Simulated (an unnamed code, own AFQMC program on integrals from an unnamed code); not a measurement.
# GeNH₃ (singlet): quantum Monte Carlo beside coupled cluster, cc-pVDZ

How near does AFQMC come to the top of the ladder for GeNH₃ (singlet)?

Method: cc-pVDZ, frozen cores; program: unnamed code, Gaussian basis, and an in-house AFQMC program on its integrals; all values are calculated.

The runs, in order: CCSD(T) on RHF; PBE (unrestricted); CCSDT(Q) on RHF; CCSD(T) on RHF; CCSD(T) on RHF; r2SCAN (unrestricted); PBE0 (unrestricted); PBE (unrestricted); B3LYP (unrestricted); wB97M-V (unrestricted); B2PLYP (unrestricted); r2SCAN (unrestricted); PBE0 (unrestricted); B3LYP (unrestricted); wB97M-V (unrestricted); B2PLYP (unrestricted); Phaseless AFQMC, CISD trial on RHF; Free-projection AFQMC, CISD trial on RHF; UHF; CCSD(T) on UHF; CCSDT(Q) on UHF; Phaseless AFQMC, CISD trial on UHF; Free-projection AFQMC, CISD trial on UHF.

2 further runs of the same task are left out: 2 that didn't finish.

## (1) The system

The geometry is a PBE0/def2-TZVP stationary point (not a proven minimum) of the parent state, kept for this charge and spin. No spin-orbit coupling is included. The filled d shell of Ge may be among the frozen orbitals whatever the setting's name suggests; the logs give the count.

5 atoms, charge 0, spin multiplicity 1.

Atoms are counted from 1 here; the program's logs count them from 0.

Bond lengths: Ge1–N2 1.848 Å, Ge1–H3 1.560 Å, N2–H4 1.011 Å, N2–H5 1.011 Å. Angles: N2–Ge1–H3 112.8°, Ge1–N2–H4 116.0°, Ge1–N2–H5 116.0°, H4–N2–H5 109.5°.

## (2) CCSD(T) on RHF

The input, in.yaml:

```yaml
crystal:
  periodic: [false, false, false]
  atoms:
    - {symbol: Ge, position_ang: [0.000000, 0.044402, 0.330415]}
    - {symbol: N, position_ang: [0.000000, -0.159538, -1.505832]}
    - {symbol: H, position_ang: [0.000001, -1.318371, 1.090661]}
    - {symbol: H, position_ang: [0.825986, 0.167726, -1.988690]}
    - {symbol: H, position_ang: [-0.825986, 0.167724, -1.988690]}
basis:
  gaussian: {orbitals: cc-pVDZ}
magnetization: {spin_polarized: false}
correlation: {method: ccsd_t, electrons: outside_noble_gas, hamiltonian_folder: ham}
```

Command:

```bash
$ dft run in.yaml --threads 1 --pin off --events-out ev --progress --plain --max-ram 16896MiB --backend cuda --devices 0, --max-vram 18GiB
```

The program printed (excerpt; [...] marks lines left out):

```text
Functional definition: HF
  name "HF"
  cite "Fock, Z. Phys. 61, 126 (1930) doi:10.1007/BF01340294"
  parent pbe
[...]
595 factors; integrals over basis functions are off by at most 1.2e-3 eV
[...]
mean field -58000.45548978 eV, -2131.4774251286 hartree, gradient 3.0e-6 eV, S^2 0.000000; 0 other end points of the search recorded, 0 dependent functions left out; unrestricted orbitals would lower it
15 core orbitals not correlated: weight in the atoms' cores, before any rotation towards them, 0.998 or more for the frozen orbitals, at most 0.002 for the correlated occupied ones
reference -58000.45548978 eV, -2131.4774251286 hartree; 6, 6 occupied and 35, 35 virtual orbitals, 595 factors
second order -6.85380888 eV of doubles, -0.00000000 eV of singles
cycle   1  -7.34751839 eV  change   -4.9e-1 eV  update   7.2e-2
[...]
cycle  10  -7.66782054 eV  change    6.7e-6 eV  update   1.0e-5
perturbative correction -0.18929322 eV, -0.0069563975 hartree
Total energy: -58008.31260354 eV, -2131.7661687337 hartree
```

It took 2.9 s on 1 × NVIDIA H100 80GB HBM3 with 1 thread of AMD EPYC 7R13 (Zen 3), shared host.

From the report: correlation -7.8571 eV; T1 0.013; largest double amplitude 0.10.

This run also writes the integrals to the folder ham.

## (3) PBE (unrestricted)

in.yaml, as its differences from that of step 2:

```diff
@@ -10,3 +10,4 @@
   gaussian: {orbitals: cc-pVDZ}
-magnetization: {spin_polarized: false}
-correlation: {method: ccsd_t, electrons: outside_noble_gas, hamiltonian_folder: ham}
+magnetization: {spin_polarized: true, initial_magnetization: 0}
+hamiltonian: {xc: {name: PBE}}
+output: {orbitals: {seedname: orbitals}}
```

Command:

```bash
$ dft run in.yaml --threads 1 --pin off --events-out ev --progress --plain --max-ram 5632MiB --backend cpu
```

The program printed (excerpt; [...] marks lines left out):

```text
Functional definition: PBE
  name "PBE"
  cite "Perdew, Burke & Ernzerhof, Phys. Rev. Lett. 77, 3865 (1996) doi:10.1103/PhysRevLett.77.3865"
  parent pbe
[...]
747 factors; their error is unknown
[...]
mean field -58044.08332890 eV, -2133.0807186442 hartree, gradient 2.7e-5 eV, S^2 0.263775; 11 other end points of the search recorded, 0 dependent functions left out
reference -58044.08335872 eV, -2133.0807197401 hartree; 21, 21 occupied and 35, 35 virtual orbitals, 747 factors
Total energy: -58044.08335872 eV, -2133.0807197401 hartree
```

Run time: 4.9 s. Hardware: 1 thread of AMD EPYC 7R13 (Zen 3), shared host.

From the report: ⟨S²⟩ of the determinant 0.264 (pure singlet: 0.00).

## (4) CCSDT(Q) on RHF

in.yaml, as its differences from that of step 3:

```diff
@@ -10,4 +10,3 @@
   gaussian: {orbitals: cc-pVDZ}
-magnetization: {spin_polarized: true, initial_magnetization: 0}
-hamiltonian: {xc: {name: PBE}}
-output: {orbitals: {seedname: orbitals}}
+magnetization: {spin_polarized: false}
+correlation: {method: ccsdt_q, electrons: outside_noble_gas}
```

Command:

```bash
$ dft run in.yaml --threads 1 --pin off --events-out ev --progress --plain --max-ram 16896MiB --backend cuda --devices 0, --max-vram 18GiB
```

The program printed (excerpt; [...] marks lines left out):

```text
Functional definition: HF
  name "HF"
  cite "Fock, Z. Phys. 61, 126 (1930) doi:10.1007/BF01340294"
  parent pbe
[...]
1109 factors; integrals over basis functions are off by at most 1.8e-7 eV
[...]
mean field -58000.45564254 eV, -2131.4774307424 hartree, gradient 5.7e-6 eV, S^2 0.000000; 0 other end points of the search recorded, 0 dependent functions left out; unrestricted orbitals would lower it
[...]
reference -58000.45564254 eV, -2131.4774307424 hartree; 6, 6 occupied and 35, 35 virtual orbitals, 1109 factors
second order -6.85383549 eV of doubles, -0.00000000 eV of singles
cycle   1  -7.34751735 eV  change   -4.9e-1 eV  update   8.1e-2
[...]
cycle  16  -7.87647818 eV  change   -1.8e-7 eV  update   1.3e-6
perturbative correction -0.01757875 eV, -0.0006460072 hartree
Total energy: -58008.34969947 eV, -2131.7675319838 hartree
```

Run time: 3.5 s. Hardware: 1 × NVIDIA H100 80GB HBM3 with 1 thread of AMD EPYC 7R13 (Zen 3), shared host.

From the report: correlation -7.8941 eV; T1 0.013; largest double amplitude 0.13.

## (5) CCSD(T) on RHF

in.yaml, as its differences from that of step 4:

```diff
@@ -9,4 +9,4 @@
 basis:
-  gaussian: {orbitals: cc-pVDZ}
+  gaussian: {orbitals: def2-TZVPP}
 magnetization: {spin_polarized: false}
-correlation: {method: ccsdt_q, electrons: outside_noble_gas}
+correlation: {method: ccsd_t, electrons: outside_noble_gas}
```

Launched as before.

The program printed (excerpt; [...] marks lines left out):

```text
Functional definition: HF
  name "HF"
  cite "Fock, Z. Phys. 61, 126 (1930) doi:10.1007/BF01340294"
  parent pbe
[...]
745 factors; integrals over basis functions are off by at most 1.1e-3 eV
[...]
mean field -58002.08592600 eV, -2131.5373425544 hartree, gradient 7.4e-6 eV, S^2 0.000000; 0 other end points of the search recorded, 0 dependent functions left out; unrestricted orbitals would lower it
[...]
reference -58002.08592600 eV, -2131.5373425544 hartree; 6, 6 occupied and 100, 100 virtual orbitals, 745 factors
second order -8.56932307 eV of doubles, -0.00000000 eV of singles
cycle   1  -8.93173083 eV  change   -3.6e-1 eV  update   7.2e-2
[...]
cycle  10  -9.26049321 eV  change    1.3e-5 eV  update   1.3e-5
perturbative correction -0.33497647 eV, -0.0123101583 hartree
Total energy: -58011.68139568 eV, -2131.8899695611 hartree
```

Run time: 2.7 s. Hardware: 1 × NVIDIA H100 80GB HBM3 with 1 thread of AMD EPYC 7R13 (Zen 3), shared host.

From the report: correlation -9.5955 eV; T1 0.012; largest double amplitude 0.10.

## (6) CCSD(T) on RHF

in.yaml, as its differences from that of step 5:

```diff
@@ -9,3 +9,3 @@
 basis:
-  gaussian: {orbitals: def2-TZVPP}
+  gaussian: {orbitals: "def2-QZVPP.json"}
 magnetization: {spin_polarized: false}
```

Launched as before.

The program printed (excerpt; [...] marks lines left out):

```text
Functional definition: HF
  name "HF"
  cite "Fock, Z. Phys. 61, 126 (1930) doi:10.1007/BF01340294"
  parent pbe
[...]
1483 factors; integrals over basis functions are off by at most 1.1e-3 eV
[...]
mean field -58003.33869415 eV, -2131.5833809351 hartree, gradient 8.4e-6 eV, S^2 0.000000; 0 other end points of the search recorded, 0 dependent functions left out; unrestricted orbitals would lower it
[...]
reference -58003.33869415 eV, -2131.5833809351 hartree; 6, 6 occupied and 215, 215 virtual orbitals, 1483 factors
second order -9.18513675 eV of doubles, -0.00000000 eV of singles
cycle   1  -9.42246089 eV  change   -2.4e-1 eV  update   7.2e-2
[...]
cycle  11  -9.75623205 eV  change   -9.1e-6 eV  update   5.8e-6
perturbative correction -0.37989813 eV, -0.0139609986 hartree
Total energy: -58013.47482433 eV, -2131.9558768487 hartree
```

It took 3.9 s on 1 × NVIDIA H100 80GB HBM3 with 1 thread of AMD EPYC 7R13 (Zen 3), shared host.

From the report: correlation -10.1361 eV; T1 0.012; largest double amplitude 0.09.

## (7) r2SCAN (unrestricted)

in.yaml, as its differences from that of step 6:

```diff
@@ -9,4 +9,4 @@
 basis:
-  gaussian: {orbitals: "def2-QZVPP.json"}
-magnetization: {spin_polarized: false}
-correlation: {method: ccsd_t, electrons: outside_noble_gas}
+  gaussian: {orbitals: cc-pVDZ}
+magnetization: {spin_polarized: true, initial_magnetization: 0}
+hamiltonian: {xc: {name: r2SCAN}}
```

Command:

```bash
$ dft run in.yaml --threads 1 --pin off --events-out ev --progress --plain --max-ram 5632MiB --backend cpu
```

The program printed (excerpt; [...] marks lines left out):

```text
Functional definition: r2SCAN
  name "r2SCAN"
  cite "Furness, Kaplan, Ning, Perdew & Sun, J. Phys. Chem. Lett. 11, 8208 (2020) doi:10.1021/acs.jpclett.0c02405"
  cite "Furness, Kaplan, Ning, Perdew & Sun, J. Phys. Chem. Lett. 11, 9248 (2020) doi:10.1021/acs.jpclett.0c03077"
  parent r2scan
[...]
747 factors; their error is unknown
[...]
mean field -58053.36785589 eV, -2133.4219187180 hartree, gradient 2.3e-5 eV, S^2 0.430801; 10 other end points of the search recorded, 0 dependent functions left out
reference -58053.36786527 eV, -2133.4219190626 hartree; 21, 21 occupied and 35, 35 virtual orbitals, 747 factors
Total energy: -58053.36786527 eV, -2133.4219190626 hartree
```

Run time: 11 s. Hardware: 1 thread of AMD EPYC 7R13 (Zen 3), shared host.

From the report: ⟨S²⟩ of the determinant 0.431 (pure singlet: 0.00).

## (8) PBE0 (unrestricted)

in.yaml, as its differences from that of step 7:

```diff
@@ -11,2 +11,3 @@
 magnetization: {spin_polarized: true, initial_magnetization: 0}
-hamiltonian: {xc: {name: r2SCAN}}
+hamiltonian: {xc: {name: PBE0}}
+output: {orbitals: {seedname: orbitals}}
```

The command is unchanged.

The program printed (excerpt; [...] marks lines left out):

```text
Functional definition: PBE0
  name "PBE0"
  cite "Adamo & Barone, J. Chem. Phys. 110, 6158 (1999) doi:10.1063/1.478522"
  cite "Perdew, Burke & Ernzerhof, Phys. Rev. Lett. 77, 3865 (1996) doi:10.1103/PhysRevLett.77.3865"
  parent pbe
[...]
595 factors; integrals over basis functions are off by at most 1.2e-3 eV
[...]
mean field -58045.69475584 eV, -2133.1399374920 hartree, gradient 2.7e-5 eV, S^2 0.282431; 5 other end points of the search recorded, 0 dependent functions left out
reference -58045.69477794 eV, -2133.1399383043 hartree; 21, 21 occupied and 35, 35 virtual orbitals, 595 factors
Total energy: -58045.69477794 eV, -2133.1399383043 hartree
```

It took 4 s on 1 thread of AMD EPYC 7R13 (Zen 3), shared host.

From the report: ⟨S²⟩ of the determinant 0.282 (pure singlet: 0.00).

## (9) PBE (unrestricted)

in.yaml, as its differences from that of step 8:

```diff
@@ -9,5 +9,5 @@
 basis:
-  gaussian: {orbitals: cc-pVDZ}
+  gaussian: {orbitals: def2-TZVP}
 magnetization: {spin_polarized: true, initial_magnetization: 0}
-hamiltonian: {xc: {name: PBE0}}
+hamiltonian: {xc: {name: PBE}}
 output: {orbitals: {seedname: orbitals}}
```

Same command.

The program printed (excerpt; [...] marks lines left out):

```text
Functional definition: PBE
  name "PBE"
  cite "Perdew, Burke & Ernzerhof, Phys. Rev. Lett. 77, 3865 (1996) doi:10.1103/PhysRevLett.77.3865"
  parent pbe
[...]
645 factors; their error is unknown
[...]
mean field -58045.74995913 eV, -2133.1419661756 hartree, gradient 1.5e-5 eV, S^2 0.173253; 10 other end points of the search recorded, 0 dependent functions left out
reference -58045.74998702 eV, -2133.1419672007 hartree; 21, 21 occupied and 76, 76 virtual orbitals, 645 factors
Total energy: -58045.74998702 eV, -2133.1419672007 hartree
```

Wall time 8 s (1 thread of AMD EPYC 7R13 (Zen 3), shared host).

From the report: ⟨S²⟩ of the determinant 0.173 (pure singlet: 0.00).

## (10) B3LYP (unrestricted)

in.yaml, as its differences from that of step 9:

```diff
@@ -9,5 +9,4 @@
 basis:
-  gaussian: {orbitals: def2-TZVP}
+  gaussian: {orbitals: cc-pVDZ}
 magnetization: {spin_polarized: true, initial_magnetization: 0}
-hamiltonian: {xc: {name: PBE}}
-output: {orbitals: {seedname: orbitals}}
+hamiltonian: {xc: {name: B3LYP}}
```

Same command.

The program printed (excerpt; [...] marks lines left out):

```text
Functional definition: B3LYP
  name "B3LYP"
  cite "Stephens, Devlin, Chabalowski & Frisch, J. Phys. Chem. 98, 11623 (1994) doi:10.1021/j100096a001"
  cite "Becke, Phys. Rev. A 38, 3098 (1988) doi:10.1103/PhysRevA.38.3098"
  cite "Lee, Yang & Parr, Phys. Rev. B 37, 785 (1988) doi:10.1103/PhysRevB.37.785"
  cite "Vosko, Wilk & Nusair, Can. J. Phys. 58, 1200 (1980) doi:10.1139/p80-159"
[...]
595 factors; integrals over basis functions are off by at most 1.2e-3 eV
[...]
mean field -58055.97323082 eV, -2133.5176644807 hartree, gradient 4.9e-6 eV, S^2 0.129883; 5 other end points of the search recorded, 0 dependent functions left out
reference -58055.97343159 eV, -2133.5176718589 hartree; 21, 21 occupied and 35, 35 virtual orbitals, 595 factors
Total energy: -58055.97343159 eV, -2133.5176718589 hartree
```

Wall time 4.1 s (1 thread of AMD EPYC 7R13 (Zen 3), shared host).

From the report: ⟨S²⟩ of the determinant 0.130 (pure singlet: 0.00).

## (11) wB97M-V (unrestricted)

in.yaml, as its differences from that of step 10:

```diff
@@ -11,2 +11,3 @@
 magnetization: {spin_polarized: true, initial_magnetization: 0}
-hamiltonian: {xc: {name: B3LYP}}
+hamiltonian: {xc: {name: wB97M-V}}
+output: {orbitals: {seedname: orbitals}}
```

Same command.

The program printed (excerpt; [...] marks lines left out):

```text
Functional definition: wB97M-V
  name "wB97M-V"
  cite "Mardirossian & Head-Gordon, J. Chem. Phys. 144, 214110 (2016) doi:10.1063/1.4952647"
  cite "Becke, J. Chem. Phys. 107, 8554 (1997) doi:10.1063/1.475007"
  cite "Vydrov & Van Voorhis, J. Chem. Phys. 133, 244103 (2010) doi:10.1063/1.3521275"
  # Of w^i u^j: cxij and so on, Table III.
[...]
  gx(w, u) = 1 - cx + cx01*u + cx10*w
[...]
595 factors; integrals over basis functions are off by at most 1.2e-3 eV
172 factors; integrals over basis functions are off by at most 4.2e-6 eV
[...]
mean field -58050.76339643 eV, -2133.3262065983 hartree, gradient 9.2e-6 eV, S^2 0.000000; 1 other end points of the search recorded, 0 dependent functions left out
reference -58050.76342967 eV, -2133.3262078196 hartree; 21, 21 occupied and 35, 35 virtual orbitals, 595 factors
Total energy: -58050.76342967 eV, -2133.3262078196 hartree
```

It took 11 s on 1 thread of AMD EPYC 7R13 (Zen 3), shared host.

From the report: ⟨S²⟩ of the determinant 0.000 (pure singlet: 0.00).

## (12) B2PLYP (unrestricted)

in.yaml, as its differences from that of step 11:

```diff
@@ -11,3 +11,3 @@
 magnetization: {spin_polarized: true, initial_magnetization: 0}
-hamiltonian: {xc: {name: wB97M-V}}
-output: {orbitals: {seedname: orbitals}}
+hamiltonian: {xc: {name: B2PLYP}}
+correlation: {electrons: outside_noble_gas}
```

The command is unchanged.

The program printed (excerpt; [...] marks lines left out):

```text
Functional definition: B2PLYP
  name "B2PLYP"
  cite "Grimme, J. Chem. Phys. 124, 034108 (2006) doi:10.1063/1.2148954"
  cite "Becke, Phys. Rev. A 38, 3098 (1988) doi:10.1103/PhysRevA.38.3098"
  cite "Lee, Yang & Parr, Phys. Rev. B 37, 785 (1988) doi:10.1103/PhysRevB.37.785"
[...]
595 factors; integrals over basis functions are off by at most 1.2e-3 eV
[...]
mean field -58039.39843677 eV, -2132.9085520340 hartree, gradient 1.9e-6 eV, S^2 0.297442; 5 other end points of the search recorded, 0 dependent functions left out
15 core orbitals not correlated: weight in the atoms' cores, before any rotation towards them, 0.998 or more for the frozen orbitals, at most 0.002 for the correlated occupied ones
reference -58039.39856299 eV, -2132.9085566724 hartree; 6, 6 occupied and 35, 35 virtual orbitals, 595 factors
second order -8.28551203 eV of doubles, -0.00000000 eV of singles
Total energy: -58041.63565123 eV, -2132.9907681492 hartree
```

Run time: 3.7 s. Hardware: 1 thread of AMD EPYC 7R13 (Zen 3), shared host.

From the report: ⟨S²⟩ of the determinant 0.297 (pure singlet: 0.00).

## (13) r2SCAN (unrestricted)

in.yaml, as its differences from that of step 12:

```diff
@@ -9,5 +9,4 @@
 basis:
-  gaussian: {orbitals: cc-pVDZ}
+  gaussian: {orbitals: def2-TZVP}
 magnetization: {spin_polarized: true, initial_magnetization: 0}
-hamiltonian: {xc: {name: B2PLYP}}
-correlation: {electrons: outside_noble_gas}
+hamiltonian: {xc: {name: r2SCAN}}
```

The command is unchanged.

The program printed (excerpt; [...] marks lines left out):

```text
Functional definition: r2SCAN
  name "r2SCAN"
  cite "Furness, Kaplan, Ning, Perdew & Sun, J. Phys. Chem. Lett. 11, 8208 (2020) doi:10.1021/acs.jpclett.0c02405"
  cite "Furness, Kaplan, Ning, Perdew & Sun, J. Phys. Chem. Lett. 11, 9248 (2020) doi:10.1021/acs.jpclett.0c03077"
  parent r2scan
[...]
645 factors; their error is unknown
[...]
mean field -58055.00790851 eV, -2133.4821895400 hartree, gradient 1.3e-5 eV, S^2 0.387716; 10 other end points of the search recorded, 0 dependent functions left out
reference -58055.00791850 eV, -2133.4821899070 hartree; 21, 21 occupied and 76, 76 virtual orbitals, 645 factors
Total energy: -58055.00791850 eV, -2133.4821899070 hartree
```

It took 18 s on 1 thread of AMD EPYC 7R13 (Zen 3), shared host.

From the report: ⟨S²⟩ of the determinant 0.388 (pure singlet: 0.00).

## (14) PBE0 (unrestricted)

in.yaml, as its differences from that of step 13:

```diff
@@ -11,2 +11,3 @@
 magnetization: {spin_polarized: true, initial_magnetization: 0}
-hamiltonian: {xc: {name: r2SCAN}}
+hamiltonian: {xc: {name: PBE0}}
+output: {orbitals: {seedname: orbitals}}
```

Launched as before.

The program printed (excerpt; [...] marks lines left out):

```text
Functional definition: PBE0
  name "PBE0"
  cite "Adamo & Barone, J. Chem. Phys. 110, 6158 (1999) doi:10.1063/1.478522"
  cite "Perdew, Burke & Ernzerhof, Phys. Rev. Lett. 77, 3865 (1996) doi:10.1103/PhysRevLett.77.3865"
  parent pbe
[...]
688 factors; their error is unknown
[...]
mean field -58047.27272076 eV, -2133.1979266334 hartree, gradient 2.9e-5 eV, S^2 0.229152; 4 other end points of the search recorded, 0 dependent functions left out
reference -58047.27274223 eV, -2133.1979274222 hartree; 21, 21 occupied and 76, 76 virtual orbitals, 688 factors
Total energy: -58047.27274223 eV, -2133.1979274222 hartree
```

Run time: 7.5 s. Hardware: 1 thread of AMD EPYC 7R13 (Zen 3), shared host.

From the report: ⟨S²⟩ of the determinant 0.229 (pure singlet: 0.00).

## (15) B3LYP (unrestricted)

in.yaml, as its differences from that of step 14:

```diff
@@ -11,3 +11,2 @@
 magnetization: {spin_polarized: true, initial_magnetization: 0}
-hamiltonian: {xc: {name: PBE0}}
-output: {orbitals: {seedname: orbitals}}
+hamiltonian: {xc: {name: B3LYP}}
```

The command is unchanged.

The program printed (excerpt; [...] marks lines left out):

```text
Functional definition: B3LYP
  name "B3LYP"
  cite "Stephens, Devlin, Chabalowski & Frisch, J. Phys. Chem. 98, 11623 (1994) doi:10.1021/j100096a001"
  cite "Becke, Phys. Rev. A 38, 3098 (1988) doi:10.1103/PhysRevA.38.3098"
  cite "Lee, Yang & Parr, Phys. Rev. B 37, 785 (1988) doi:10.1103/PhysRevB.37.785"
  cite "Vosko, Wilk & Nusair, Can. J. Phys. 58, 1200 (1980) doi:10.1139/p80-159"
[...]
676 factors; their error is unknown
[...]
mean field -58057.66278717 eV, -2133.5797545312 hartree, gradient 6.3e-6 eV, S^2 0.045970; 4 other end points of the search recorded, 0 dependent functions left out
reference -58057.66297782 eV, -2133.5797615374 hartree; 21, 21 occupied and 76, 76 virtual orbitals, 676 factors
Total energy: -58057.66297782 eV, -2133.5797615374 hartree
```

It took 9.5 s on 1 thread of AMD EPYC 7R13 (Zen 3), shared host.

From the report: ⟨S²⟩ of the determinant 0.046 (pure singlet: 0.00).

## (16) wB97M-V (unrestricted)

in.yaml, as its differences from that of step 15:

```diff
@@ -11,2 +11,3 @@
 magnetization: {spin_polarized: true, initial_magnetization: 0}
-hamiltonian: {xc: {name: B3LYP}}
+hamiltonian: {xc: {name: wB97M-V}}
+output: {orbitals: {seedname: orbitals}}
```

Launched as before.

The program printed (excerpt; [...] marks lines left out):

```text
Functional definition: wB97M-V
  name "wB97M-V"
  cite "Mardirossian & Head-Gordon, J. Chem. Phys. 144, 214110 (2016) doi:10.1063/1.4952647"
  cite "Becke, J. Chem. Phys. 107, 8554 (1997) doi:10.1063/1.475007"
  cite "Vydrov & Van Voorhis, J. Chem. Phys. 133, 244103 (2010) doi:10.1063/1.3521275"
  # Of w^i u^j: cxij and so on, Table III.
[...]
  gx(w, u) = 1 - cx + cx01*u + cx10*w
[...]
      + integral(e_c_pw_mod_opposite_spin*gos(b97_w_opposite, b97_u_opposite)) + vv10(b, c)
673 factors; their error is unknown
157 factors; integrals over basis functions are off by at most 2.7e-5 eV
[...]
mean field -58052.39233768 eV, -2133.3860690847 hartree, gradient 4.7e-6 eV, S^2 0.000000; 1 other end points of the search recorded, 0 dependent functions left out
reference -58052.39237260 eV, -2133.3860703684 hartree; 21, 21 occupied and 76, 76 virtual orbitals, 673 factors
Total energy: -58052.39237260 eV, -2133.3860703684 hartree
```

Run time: 18 s. Hardware: 1 thread of AMD EPYC 7R13 (Zen 3), shared host.

From the report: ⟨S²⟩ of the determinant 0.000 (pure singlet: 0.00).

(Part 1 of 2 ends here.)
